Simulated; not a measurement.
Program: an electronic-structure code.

Input file:

```yaml
crystal:
  lattice:
    - [-4.002394, -6.93235, 0.0]
    - [6.003591, -3.466175, 0.0]
    - [0.0, 0.0, 6.577805]
  atoms:
    - { symbol: Al, position: [0.48747503, 0.33009274, 0.00657528] }
    - { symbol: Si, position: [0.49662143, 0.6621286, 0.48641581] }
    - { symbol: As, position: [0.47725115, 0.33244801, 0.38849338] }
    - { symbol: As, position: [0.4989633, 0.66583955, 0.86078897] }
    - { symbol: Al, position: [0.25344448, 0.84837176, 0.00446851] }
    - { symbol: As, position: [0.26285976, 0.85410208, 0.38697081] }
    - { symbol: As, position: [0.24846994, 0.16840703, 0.84422445] }
    - { symbol: Al, position: [0.0099699, 0.32894514, 0.01323146] }
    - { symbol: Al, position: [0.0134747, 0.6550071, 0.49394672] }
    - { symbol: As, position: [0.01791787, 0.31472153, 0.38767081] }
    - { symbol: As, position: [0.00572901, 0.66571731, 0.8762725] }
    - { symbol: Al, position: [0.75165206, 0.83337855, -0.00774212] }
    - { symbol: Al, position: [0.74711523, 0.18108402, 0.49844762] }
    - { symbol: As, position: [0.7491809, 0.83265072, 0.3770957] }
    - { symbol: As, position: [0.74878825, 0.17287997, 0.87952001] }
magnetization:
  spin_polarized: true
total_charge: -1
basis:
  ecutwfc: 420.0
kpoints:
  mp_grid: { grid: [2, 2, 2] }
hamiltonian:
  xc: pbe
  pseudopotentials: { kind: paw, paw: { folder: soft_1 } }
scf:
  occupations: { method: gaussian, width: 0.02 }
  lower_state_search: "off"
  max_iter: 54
neb:
  images: 7
  f_tol: 0.05
  initial_path: linear
  max_iterations: 8
  final_atoms:
    - { symbol: As, position: [0.74545439, 0.1650051, 0.87704242] }
    - { symbol: As, position: [0.73320114, 0.81367706, 0.3882895] }
    - { symbol: Al, position: [0.73816122, 0.1538146, 0.49466042] }
    - { symbol: Al, position: [0.74120266, 0.8282277, 0.01395713] }
    - { symbol: As, position: [0.00246652, 0.67232892, 0.88016593] }
    - { symbol: As, position: [0.00226181, 0.33203733, 0.37771676] }
    - { symbol: Al, position: [0.00405975, 0.68056421, 0.49909051] }
    - { symbol: Al, position: [-0.00042875, 0.33283899, -0.00713836] }
    - { symbol: As, position: [0.25226551, 0.16500452, 0.86151307] }
    - { symbol: As, position: [0.27416374, 0.83151455, 0.38922237] }
    - { symbol: Al, position: [0.26379779, 0.82928503, 0.00733451] }
    - { symbol: As, position: [0.50273992, 0.66749064, 0.84516205] }
    - { symbol: As, position: [0.48844467, 0.35296101, 0.38790841] }
    - { symbol: Si, position: [0.25447949, 1.16116505, 0.48716174] }
    - { symbol: Al, position: [0.49772998, 0.34741854, 0.00523055] }
  order_check: true
```

Run as:

```bash
$ dft run input.yaml --threads 4 --pin off --max-ram 10240MiB --backend cpu --events-out ev --progress --plain --runs-dir out
```

Task: What happens when this is run?

Result: The input was rejected before any iteration.

```
Error: 12 input errors — fix all and re-run
  1. invalid value for `neb.final_atoms`: atom 0 is As but atom 0 of crystal.atoms is Al — the final endpoint must list the same atoms in the same order
  2. invalid value for `neb.final_atoms`: atom 1 is As but atom 1 of crystal.atoms is Si — the final endpoint must list the same atoms in the same order
  3. invalid value for `neb.final_atoms`: atom 2 is Al but atom 2 of crystal.atoms is As — the final endpoint must list the same atoms in the same order
  4. invalid value for `neb.final_atoms`: atom 3 is Al but atom 3 of crystal.atoms is As — the final endpoint must list the same atoms in the same order
  5. invalid value for `neb.final_atoms`: atom 4 is As but atom 4 of crystal.atoms is Al — the final endpoint must list the same atoms in the same order
  6. invalid value for `neb.final_atoms`: atom 6 is Al but atom 6 of crystal.atoms is As — the final endpoint must list the same atoms in the same order
  7. invalid value for `neb.final_atoms`: atom 8 is As but atom 8 of crystal.atoms is Al — the final endpoint must list the same atoms in the same order
  8. invalid value for `neb.final_atoms`: atom 10 is Al but atom 10 of crystal.atoms is As — the final endpoint must list the same atoms in the same order
  9. invalid value for `neb.final_atoms`: atom 11 is As but atom 11 of crystal.atoms is Al — the final endpoint must list the same atoms in the same order
 10. invalid value for `neb.final_atoms`: atom 12 is As but atom 12 of crystal.atoms is Al — the final endpoint must list the same atoms in the same order
 11. invalid value for `neb.final_atoms`: atom 13 is Si but atom 13 of crystal.atoms is As — the final endpoint must list the same atoms in the same order
 12. invalid value for `neb.final_atoms`: atom 14 is Al but atom 14 of crystal.atoms is As — the final endpoint must list the same atoms in the same order
```

Timing: the PBE path search behind this (15 atoms in its input) lasted 0.03 s of wall time on 4 threads of Arm Neoverse V1. The host was shared, so the time is rough. The program was a development build.
